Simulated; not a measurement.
Geometry optimisation, DFT PBE-D3(BJ), scalar-relativistic, plane waves, PAW.

The input (input.yaml):

```yaml
crystal:
  lattice:
    - [0.0, 3.615, 3.615]
    - [3.615, 0.0, 3.615]
    - [3.615, 3.615, 0.0]
  atoms:
    - { symbol: B, position: [0.0, 0.0, 0.0] }
    - { symbol: "N", position: [0.125, 0.125, 0.125] }
    - { symbol: B, position: [0.0, 0.0, 0.5] }
    - { symbol: "N", position: [0.125, 0.125, 0.625] }
    - { symbol: B, position: [0.0, 0.5, 0.0] }
    - { symbol: "N", position: [0.125, 0.625, 0.125] }
    - { symbol: B, position: [0.0, 0.5, 0.5] }
    - { symbol: "N", position: [0.125, 0.625, 0.625] }
    - { symbol: B, position: [0.5, 0.0, 0.0] }
    - { symbol: "N", position: [0.625, 0.125, 0.125] }
    - { symbol: B, position: [0.5, 0.0, 0.5] }
    - { symbol: "N", position: [0.625, 0.125, 0.625] }
    - { symbol: B, position: [0.5, 0.5, 0.0] }
    - { symbol: "N", position: [0.625, 0.625, 0.125] }
    - { symbol: B, position: [0.5, 0.5, 0.5] }
    - { symbol: "N", position: [0.625, 0.625, 0.625] }
    - { symbol: Fe, position: [0.7425184, 0.2439947, 0.2445792], spin: 2.5 }
magnetization:
  spin_polarized: true
basis:
  ecutwfc: 420.0
kpoints:
  mp_grid: { grid: [3, 3, 3] }
hamiltonian:
  xc: pbe
  dispersion: d3bj
  pseudopotentials: { kind: paw, paw: { folder: soft_1 } }
scf:
  occupations: { method: fermi_dirac, width: 0.02 }
  lower_state_search: "off"
relax:
  f_tol: 0.08
  max_steps: 25
  adjacent_minimum: "off"
```

Run as:

```bash
$ dft run input.yaml --threads 2 --pin off --max-ram 5120MiB --backend cpu --events-out ev --progress --plain --runs-dir out
```

Where does it end, and by what steps?

It converged. The force dipped under the threshold on the way, but the program's further checks kept it going. No Hubbard correction was used and the magnetic state wasn't searched. Limits of this set-up: coarse k mesh. After 14 steps the energy has fallen by 7.165 eV; N10 moved furthest, 0.29 Å. The start is strongly strained (largest force component 12 eV/Å), so its close contacts needn't be bonds. Parted: N10–B13 (1.57 → 2.07 Å), B11–N12 (1.57 → 2.07 Å), N14–B15 (1.57 → 2.07 Å).

```tsv
step	energy less start (eV)	largest force component (eV/Å)	accepted
0	0.0000	12.245	yes
1	-5.1300	5.768	yes
2	-6.6036	0.522	yes
3	-6.6172	0.062	yes
4	-6.6172	0.062	yes
5	-6.6334	0.262	yes
6	-6.6554	0.290	yes
7	-6.7797	0.470	yes
8	-6.8102	0.450	yes
9	-6.9507	0.908	yes
10	-6.9031	1.140	no
11	-7.0773	0.649	yes
12	-7.1300	0.433	yes
13	-7.1628	0.152	yes
14	-7.1647	0.026	yes
```

```xyz
17
Lattice="0.0000 3.6150 3.6150 3.6150 0.0000 3.6150 3.6150 3.6150 0.0000" Properties=species:S:1:pos:R:3
B -0.082 -0.006 -0.044
N 0.860 0.945 0.944
B 1.845 1.885 -0.005
N 2.698 2.734 0.904
B 1.808 -0.043 1.884
N 2.685 0.905 2.719
B 3.584 1.834 1.833
N 4.513 2.720 2.733
B 0.020 1.782 1.783
N 0.707 2.774 2.507
B 1.650 3.507 1.662
N 2.908 4.710 2.775
B 1.911 1.661 3.767
N 2.644 2.507 4.710
B 3.755 3.767 3.507
N 4.494 4.538 4.538
Fe 1.918 3.497 3.499
```

Whether the end is a true minimum wasn't checked by a vibrational analysis.

Run time: 3.5 min on 2 threads of AMD EPYC 7R43 64-Core Processor (Zen 3), on a shared host, peak memory 0.72 GiB.
